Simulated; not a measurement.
# SiGeN (quartet): PBE, r2SCAN, PBE0, B3LYP, wB97M-V, B2PLYP over vertical spin and charge gaps, cc-pVTZ, part 2 of 3

Gaussian basis; cc-pVTZ, all electrons in the functionals, frozen cores in the correlation of double hybrids and RPA.

**13. PBE0, charge 0, doublet**

File in.yaml:

```yaml
crystal:
  periodic: [false, false, false]
  atoms:
    - {symbol: Ge, position_ang: [0.000000, 0.000000, 1.693800]}
    - {symbol: N, position_ang: [0.000000, 0.000000, -0.024900]}
    - {symbol: Si, position_ang: [0.000000, 0.000000, -1.668900]}
basis:
  gaussian: {orbitals: cc-pVTZ}
magnetization: {spin_polarized: true, initial_magnetization: 1}
hamiltonian: {xc: {name: PBE0}}
output: {orbitals: {seedname: orbitals}}
```

Command:

```bash
$ dft run in.yaml --threads 2 --pin off --events-out ev --progress --plain --max-ram 24576MiB --backend cuda --devices 0, --max-vram 18GiB
```

Log (excerpt; [...] marks lines left out):

```text
Functional definition: PBE0
  name "PBE0"
  cite "Adamo & Barone, J. Chem. Phys. 110, 6158 (1999) doi:10.1063/1.478522"
  cite "Perdew, Burke & Ernzerhof, Phys. Rev. Lett. 77, 3865 (1996) doi:10.1103/PhysRevLett.77.3865"
  parent pbe
[...]
876 factors; their error is unknown
[...]
mean field -65874.16379057 eV, -2420.8308681915 hartree, gradient 3.3e-5 eV, S^2 0.776286; 1 other end points of the search recorded, 0 dependent functions left out
reference -65874.16381297 eV, -2420.8308690148 hartree; 27, 26 occupied and 80, 81 virtual orbitals, 876 factors
Total energy: -65874.16381297 eV, -2420.8308690148 hartree
```

Wall time 2.8 s (1 × H100 (card shared with other runs) with 2 threads of AMD EPYC 7R13, shared host); peak host memory 0.79 GiB.

From the report: ⟨S²⟩ of the determinant 0.776 (pure doublet: 0.75).

From charge 0, quartet: -285.8 kJ/mol.

**14. PBE0, charge 0, sextet**

in.yaml: that of step 13 with these lines changed.

```diff
@@ -8,3 +8,3 @@
   gaussian: {orbitals: cc-pVTZ}
-magnetization: {spin_polarized: true, initial_magnetization: 1}
+magnetization: {spin_polarized: true, initial_magnetization: 5}
 hamiltonian: {xc: {name: PBE0}}
```

The command is unchanged.

Log (excerpt; [...] marks lines left out):

```text
Functional definition: PBE0
  name "PBE0"
  cite "Adamo & Barone, J. Chem. Phys. 110, 6158 (1999) doi:10.1063/1.478522"
  cite "Perdew, Burke & Ernzerhof, Phys. Rev. Lett. 77, 3865 (1996) doi:10.1103/PhysRevLett.77.3865"
  parent pbe
[...]
876 factors; their error is unknown
[...]
mean field -65866.98337336 eV, -2420.5669927262 hartree, gradient 9.8e-6 eV, S^2 8.758751; 6 other end points of the search recorded, 0 dependent functions left out
reference -65866.98339791 eV, -2420.5669936284 hartree; 29, 24 occupied and 78, 83 virtual orbitals, 876 factors
Total energy: -65866.98339791 eV, -2420.5669936284 hartree
```

Run time: 13 s. Hardware: 1 × H100 (card shared with other runs) with 2 threads of AMD EPYC 7R13, shared host; peak host memory 0.8 GiB.

From the report: ⟨S²⟩ of the determinant 8.759 (pure sextet: 8.75).

From charge 0, quartet: +407.0 kJ/mol.

**15. PBE0, charge 1, triplet**

in.yaml: that of step 14 with these lines changed.

```diff
@@ -8,3 +8,4 @@
   gaussian: {orbitals: cc-pVTZ}
-magnetization: {spin_polarized: true, initial_magnetization: 5}
+total_charge: 1
+magnetization: {spin_polarized: true, initial_magnetization: 2}
 hamiltonian: {xc: {name: PBE0}}
```

Same command.

Log (excerpt; [...] marks lines left out):

```text
Functional definition: PBE0
  name "PBE0"
  cite "Adamo & Barone, J. Chem. Phys. 110, 6158 (1999) doi:10.1063/1.478522"
  cite "Perdew, Burke & Ernzerhof, Phys. Rev. Lett. 77, 3865 (1996) doi:10.1103/PhysRevLett.77.3865"
  parent pbe
[...]
876 factors; their error is unknown
[...]
mean field -65864.45418610 eV, -2420.4740468087 hartree, gradient 2.3e-5 eV, S^2 2.023391; 5 other end points of the search recorded, 0 dependent functions left out
reference -65864.45421245 eV, -2420.4740477769 hartree; 27, 25 occupied and 80, 82 virtual orbitals, 876 factors
Total energy: -65864.45421245 eV, -2420.4740477769 hartree
```

Wall time 2.9 s (1 × H100 (card shared with other runs) with 2 threads of AMD EPYC 7R13, shared host); peak host memory 0.78 GiB.

From the report: ⟨S²⟩ of the determinant 2.023 (pure triplet: 2.00).

From charge 0, quartet: +651.1 kJ/mol.

**16. PBE0, charge 1, quintet**

in.yaml: that of step 15 with these lines changed.

```diff
@@ -9,3 +9,3 @@
 total_charge: 1
-magnetization: {spin_polarized: true, initial_magnetization: 2}
+magnetization: {spin_polarized: true, initial_magnetization: 4}
 hamiltonian: {xc: {name: PBE0}}
```

Launched as before.

Log (excerpt; [...] marks lines left out):

```text
Functional definition: PBE0
  name "PBE0"
  cite "Adamo & Barone, J. Chem. Phys. 110, 6158 (1999) doi:10.1063/1.478522"
  cite "Perdew, Burke & Ernzerhof, Phys. Rev. Lett. 77, 3865 (1996) doi:10.1103/PhysRevLett.77.3865"
  parent pbe
[...]
876 factors; their error is unknown
[...]
mean field -65860.77929622 eV, -2420.3389970966 hartree, gradient 7.4e-6 eV, S^2 6.007409; 7 other end points of the search recorded, 0 dependent functions left out
reference -65860.77932273 eV, -2420.3389980707 hartree; 28, 24 occupied and 79, 83 virtual orbitals, 876 factors
Total energy: -65860.77932273 eV, -2420.3389980707 hartree
```

Run time: 5.5 s. Hardware: 1 × H100 (card shared with other runs) with 2 threads of AMD EPYC 7R13, shared host; peak host memory 0.78 GiB.

From the report: ⟨S²⟩ of the determinant 6.007 (pure quintet: 6.00).

From charge 0, quartet: +1005.6 kJ/mol.

**17. B3LYP, charge 0, quartet**

in.yaml: that of step 16 with these lines changed.

```diff
@@ -8,5 +8,3 @@
   gaussian: {orbitals: cc-pVTZ}
-total_charge: 1
-magnetization: {spin_polarized: true, initial_magnetization: 4}
-hamiltonian: {xc: {name: PBE0}}
-output: {orbitals: {seedname: orbitals}}
+magnetization: {spin_polarized: true, initial_magnetization: 3}
+hamiltonian: {xc: {name: B3LYP}}
```

The command is unchanged.

Log (excerpt; [...] marks lines left out):

```text
Functional definition: B3LYP
  name "B3LYP"
  cite "Stephens, Devlin, Chabalowski & Frisch, J. Phys. Chem. 98, 11623 (1994) doi:10.1021/j100096a001"
  cite "Becke, Phys. Rev. A 38, 3098 (1988) doi:10.1103/PhysRevA.38.3098"
  cite "Lee, Yang & Parr, Phys. Rev. B 37, 785 (1988) doi:10.1103/PhysRevB.37.785"
  cite "Vosko, Wilk & Nusair, Can. J. Phys. 58, 1200 (1980) doi:10.1139/p80-159"
[...]
873 factors; their error is unknown
[...]
mean field -65885.12493580 eV, -2421.2336828490 hartree, gradient 1.5e-5 eV, S^2 3.782809; 4 other end points of the search recorded, 0 dependent functions left out
reference -65885.12512989 eV, -2421.2336899818 hartree; 28, 25 occupied and 79, 82 virtual orbitals, 873 factors
Total energy: -65885.12512989 eV, -2421.2336899818 hartree
```

It took 2.2 s on 1 × H100 (card shared with other runs) with 2 threads of AMD EPYC 7R13, shared host; peak host memory 0.79 GiB.

From the report: ⟨S²⟩ of the determinant 3.783 (pure quartet: 3.75).

**18. B3LYP, charge 0, doublet**

in.yaml: that of step 17 with these lines changed.

```diff
@@ -8,3 +8,3 @@
   gaussian: {orbitals: cc-pVTZ}
-magnetization: {spin_polarized: true, initial_magnetization: 3}
+magnetization: {spin_polarized: true, initial_magnetization: 1}
 hamiltonian: {xc: {name: B3LYP}}
```

The command is unchanged.

Log (excerpt; [...] marks lines left out):

```text
Functional definition: B3LYP
  name "B3LYP"
  cite "Stephens, Devlin, Chabalowski & Frisch, J. Phys. Chem. 98, 11623 (1994) doi:10.1021/j100096a001"
  cite "Becke, Phys. Rev. A 38, 3098 (1988) doi:10.1103/PhysRevA.38.3098"
  cite "Lee, Yang & Parr, Phys. Rev. B 37, 785 (1988) doi:10.1103/PhysRevB.37.785"
  cite "Vosko, Wilk & Nusair, Can. J. Phys. 58, 1200 (1980) doi:10.1139/p80-159"
[...]
873 factors; their error is unknown
[...]
mean field -65888.26841119 eV, -2421.3492034390 hartree, gradient 2.4e-5 eV, S^2 0.766139; 1 other end points of the search recorded, 0 dependent functions left out
reference -65888.26860180 eV, -2421.3492104437 hartree; 27, 26 occupied and 80, 81 virtual orbitals, 873 factors
Total energy: -65888.26860180 eV, -2421.3492104437 hartree
```

Run time: 4.9 s. Hardware: 1 × H100 (card shared with other runs) with 2 threads of AMD EPYC 7R13, shared host; peak host memory 0.79 GiB.

From the report: ⟨S²⟩ of the determinant 0.766 (pure doublet: 0.75).

From charge 0, quartet: -303.3 kJ/mol.

**19. B3LYP, charge 0, sextet**

in.yaml: that of step 18 with these lines changed.

```diff
@@ -8,3 +8,3 @@
   gaussian: {orbitals: cc-pVTZ}
-magnetization: {spin_polarized: true, initial_magnetization: 1}
+magnetization: {spin_polarized: true, initial_magnetization: 5}
 hamiltonian: {xc: {name: B3LYP}}
```

Launched as before.

Log (excerpt; [...] marks lines left out):

```text
Functional definition: B3LYP
  name "B3LYP"
  cite "Stephens, Devlin, Chabalowski & Frisch, J. Phys. Chem. 98, 11623 (1994) doi:10.1021/j100096a001"
  cite "Becke, Phys. Rev. A 38, 3098 (1988) doi:10.1103/PhysRevA.38.3098"
  cite "Lee, Yang & Parr, Phys. Rev. B 37, 785 (1988) doi:10.1103/PhysRevB.37.785"
  cite "Vosko, Wilk & Nusair, Can. J. Phys. 58, 1200 (1980) doi:10.1139/p80-159"
[...]
873 factors; their error is unknown
[...]
mean field -65880.66923875 eV, -2421.0699390027 hartree, gradient 2.7e-5 eV, S^2 8.756476; 9 other end points of the search recorded, 0 dependent functions left out
reference -65880.66943297 eV, -2421.0699461399 hartree; 29, 24 occupied and 78, 83 virtual orbitals, 873 factors
Total energy: -65880.66943297 eV, -2421.0699461399 hartree
```

It took 15 s on 1 × H100 (card shared with other runs) with 2 threads of AMD EPYC 7R13, shared host; peak host memory 0.79 GiB.

From the report: ⟨S²⟩ of the determinant 8.756 (pure sextet: 8.75).

From charge 0, quartet: +429.9 kJ/mol.

**20. B3LYP, charge 1, triplet**

in.yaml: that of step 19 with these lines changed.

```diff
@@ -8,3 +8,4 @@
   gaussian: {orbitals: cc-pVTZ}
-magnetization: {spin_polarized: true, initial_magnetization: 5}
+total_charge: 1
+magnetization: {spin_polarized: true, initial_magnetization: 2}
 hamiltonian: {xc: {name: B3LYP}}
```

The command is unchanged.

Log (excerpt; [...] marks lines left out):

```text
Functional definition: B3LYP
  name "B3LYP"
  cite "Stephens, Devlin, Chabalowski & Frisch, J. Phys. Chem. 98, 11623 (1994) doi:10.1021/j100096a001"
  cite "Becke, Phys. Rev. A 38, 3098 (1988) doi:10.1103/PhysRevA.38.3098"
  cite "Lee, Yang & Parr, Phys. Rev. B 37, 785 (1988) doi:10.1103/PhysRevB.37.785"
  cite "Vosko, Wilk & Nusair, Can. J. Phys. 58, 1200 (1980) doi:10.1139/p80-159"
[...]
873 factors; their error is unknown
[...]
mean field -65878.50863347 eV, -2420.9905382232 hartree, gradient 2.8e-5 eV, S^2 2.016250; 5 other end points of the search recorded, 0 dependent functions left out
reference -65878.50883474 eV, -2420.9905456194 hartree; 27, 25 occupied and 80, 82 virtual orbitals, 873 factors
Total energy: -65878.50883474 eV, -2420.9905456194 hartree
```

Wall time 3 s (1 × H100 (card shared with other runs) with 2 threads of AMD EPYC 7R13, shared host); peak host memory 0.79 GiB.

From the report: ⟨S²⟩ of the determinant 2.016 (pure triplet: 2.00).

From charge 0, quartet: +638.4 kJ/mol.

**21. B3LYP, charge 1, quintet**

in.yaml: that of step 20 with these lines changed.

```diff
@@ -9,3 +9,3 @@
 total_charge: 1
-magnetization: {spin_polarized: true, initial_magnetization: 2}
+magnetization: {spin_polarized: true, initial_magnetization: 4}
 hamiltonian: {xc: {name: B3LYP}}
```

Launched as before.

Log (excerpt; [...] marks lines left out):

```text
Functional definition: B3LYP
  name "B3LYP"
  cite "Stephens, Devlin, Chabalowski & Frisch, J. Phys. Chem. 98, 11623 (1994) doi:10.1021/j100096a001"
  cite "Becke, Phys. Rev. A 38, 3098 (1988) doi:10.1103/PhysRevA.38.3098"
  cite "Lee, Yang & Parr, Phys. Rev. B 37, 785 (1988) doi:10.1103/PhysRevB.37.785"
  cite "Vosko, Wilk & Nusair, Can. J. Phys. 58, 1200 (1980) doi:10.1139/p80-159"
[...]
873 factors; their error is unknown
[...]
mean field -65874.58390145 eV, -2420.8463069818 hartree, gradient 3.2e-5 eV, S^2 6.004996; 8 other end points of the search recorded, 0 dependent functions left out
reference -65874.58410091 eV, -2420.8463143117 hartree; 28, 24 occupied and 79, 83 virtual orbitals, 873 factors
Total energy: -65874.58410091 eV, -2420.8463143117 hartree
```

Run time: 4.1 s. Hardware: 1 × H100 (card shared with other runs) with 2 threads of AMD EPYC 7R13, shared host; peak host memory 0.78 GiB.

From the report: ⟨S²⟩ of the determinant 6.005 (pure quintet: 6.00).

From charge 0, quartet: +1017.1 kJ/mol.

**22. wB97M-V, charge 0, quartet**

in.yaml: that of step 21 with these lines changed.

```diff
@@ -8,4 +8,4 @@
   gaussian: {orbitals: cc-pVTZ}
-total_charge: 1
-magnetization: {spin_polarized: true, initial_magnetization: 4}
-hamiltonian: {xc: {name: B3LYP}}
+magnetization: {spin_polarized: true, initial_magnetization: 3}
+hamiltonian: {xc: {name: wB97M-V}}
+output: {forces: true, orbitals: {seedname: orbitals}}
```

Same command.

Log:

```text
Functional definition: wB97M-V
  name "wB97M-V"
  cite "Mardirossian & Head-Gordon, J. Chem. Phys. 144, 214110 (2016) doi:10.1063/1.4952647"
  cite "Becke, J. Chem. Phys. 107, 8554 (1997) doi:10.1063/1.475007"
  cite "Vydrov & Van Voorhis, J. Chem. Phys. 133, 244103 (2010) doi:10.1063/1.3521275"
  # Of w^i u^j: cxij and so on, Table III.
  parameter omega = 0.3/bohr
  parameter cx = 0.15
  parameter cx01 = 1.007
  parameter cx10 = 0.259
  parameter css00 = 0.443
  parameter css04 = -1.437
  parameter css10 = -4.535
  parameter css20 = -3.390
  parameter css43 = 4.278
  parameter cos00 = 1.000
  parameter cos10 = 1.358
  parameter cos20 = 2.924
  parameter cos21 = -8.812
  parameter cos60 = -1.390
  parameter cos61 = 9.142
  parameter b = 6.0
  parameter c = 0.01
  gx(w, u) = 1 - cx + cx01*u + cx10*w
  gss(w, u) = css00 + css04*u^4 + css10*w + css20*w^2 + css43*w^4*u^3
  gos(w, u) = cos00 + cos10*w + (cos20 + cos21*u)*w^2 + (cos60 + cos61*u)*w^6
  exchange = spin_sum(e_x_unif_sr(omega)*gx(b97_w, b97_u_x)) + cx*exact_x_sr(omega) + exact_x_lr(omega)
  correlation = spin_sum(e_c_pw_mod_same_spin*gss(b97_w, b97_u_same))
      + integral(e_c_pw_mod_opposite_spin*gos(b97_w_opposite, b97_u_opposite)) + vv10(b, c)
866 factors; their error is unknown
149 factors; integrals over basis functions are off by at most 1.3e-4 eV
mean field evaluation 1: about -65872.4550 eV, gradient 3.8e1 eV
mean field evaluation 2: about -65858.3725 eV, gradient 6.4e1 eV
mean field evaluation 4: about -65878.6428 eV, gradient 2.4e0 eV
mean field evaluation 8: about -65878.7055 eV, gradient 2.8e-1 eV
mean field evaluation 16: about -65879.0225 eV, gradient 3.3e-4 eV
mean field evaluation 32: about -65878.9598 eV, gradient 5.7e-5 eV
mean field -65879.02253608 eV, -2421.0094237958 hartree, gradient 2.1e-5 eV, S^2 3.779930; 4 other end points of the search recorded, 0 dependent functions left out
the calculation of the forces begins
reference -65879.02256860 eV, -2421.0094249907 hartree; 28, 25 occupied and 79, 82 virtual orbitals, 866 factors
Total energy: -65879.02256860 eV, -2421.0094249907 hartree
Atom 0 at     0.000000     0.000000     1.693800 Å, force    -0.000000     0.000000     1.616644 eV/Å
Atom 1 at     0.000000     0.000000    -0.024900 Å, force     0.000000    -0.000000    -3.617937 eV/Å
Atom 2 at     0.000000     0.000000    -1.668900 Å, force    -0.000000     0.000000     2.001293 eV/Å
Dipole moment:     0.000000     0.000000    -0.209615 e Å
```

Run time: 6 s. Hardware: 1 × H100 (card shared with other runs) with 2 threads of AMD EPYC 7R13, shared host; peak host memory 0.88 GiB.

From the report: ⟨S²⟩ of the determinant 3.780 (pure quartet: 3.75).

**23. wB97M-V, charge 0, doublet**

in.yaml: that of step 22 with these lines changed.

```diff
@@ -8,4 +8,4 @@
   gaussian: {orbitals: cc-pVTZ}
-magnetization: {spin_polarized: true, initial_magnetization: 3}
+magnetization: {spin_polarized: true, initial_magnetization: 1}
 hamiltonian: {xc: {name: wB97M-V}}
-output: {forces: true, orbitals: {seedname: orbitals}}
+output: {orbitals: {seedname: orbitals}}
```

The command is unchanged.

Log (excerpt; [...] marks lines left out):

```text
Functional definition: wB97M-V
  name "wB97M-V"
  cite "Mardirossian & Head-Gordon, J. Chem. Phys. 144, 214110 (2016) doi:10.1063/1.4952647"
  cite "Becke, J. Chem. Phys. 107, 8554 (1997) doi:10.1063/1.475007"
  cite "Vydrov & Van Voorhis, J. Chem. Phys. 133, 244103 (2010) doi:10.1063/1.3521275"
  # Of w^i u^j: cxij and so on, Table III.
[...]
  gx(w, u) = 1 - cx + cx01*u + cx10*w
[...]
      + integral(e_c_pw_mod_opposite_spin*gos(b97_w_opposite, b97_u_opposite)) + vv10(b, c)
866 factors; their error is unknown
149 factors; integrals over basis functions are off by at most 1.3e-4 eV
[...]
mean field -65882.55921888 eV, -2421.1393944913 hartree, gradient 3.4e-5 eV, S^2 0.774932; 0 other end points of the search recorded, 0 dependent functions left out
reference -65882.55925255 eV, -2421.1393957285 hartree; 27, 26 occupied and 80, 81 virtual orbitals, 866 factors
Total energy: -65882.55925255 eV, -2421.1393957285 hartree
```

It took 4 s on 1 × H100 (card shared with other runs) with 2 threads of AMD EPYC 7R13, shared host; peak host memory 0.87 GiB.

From the report: ⟨S²⟩ of the determinant 0.775 (pure doublet: 0.75).

From charge 0, quartet: -341.2 kJ/mol.

(Continued in part 3 of 3.)
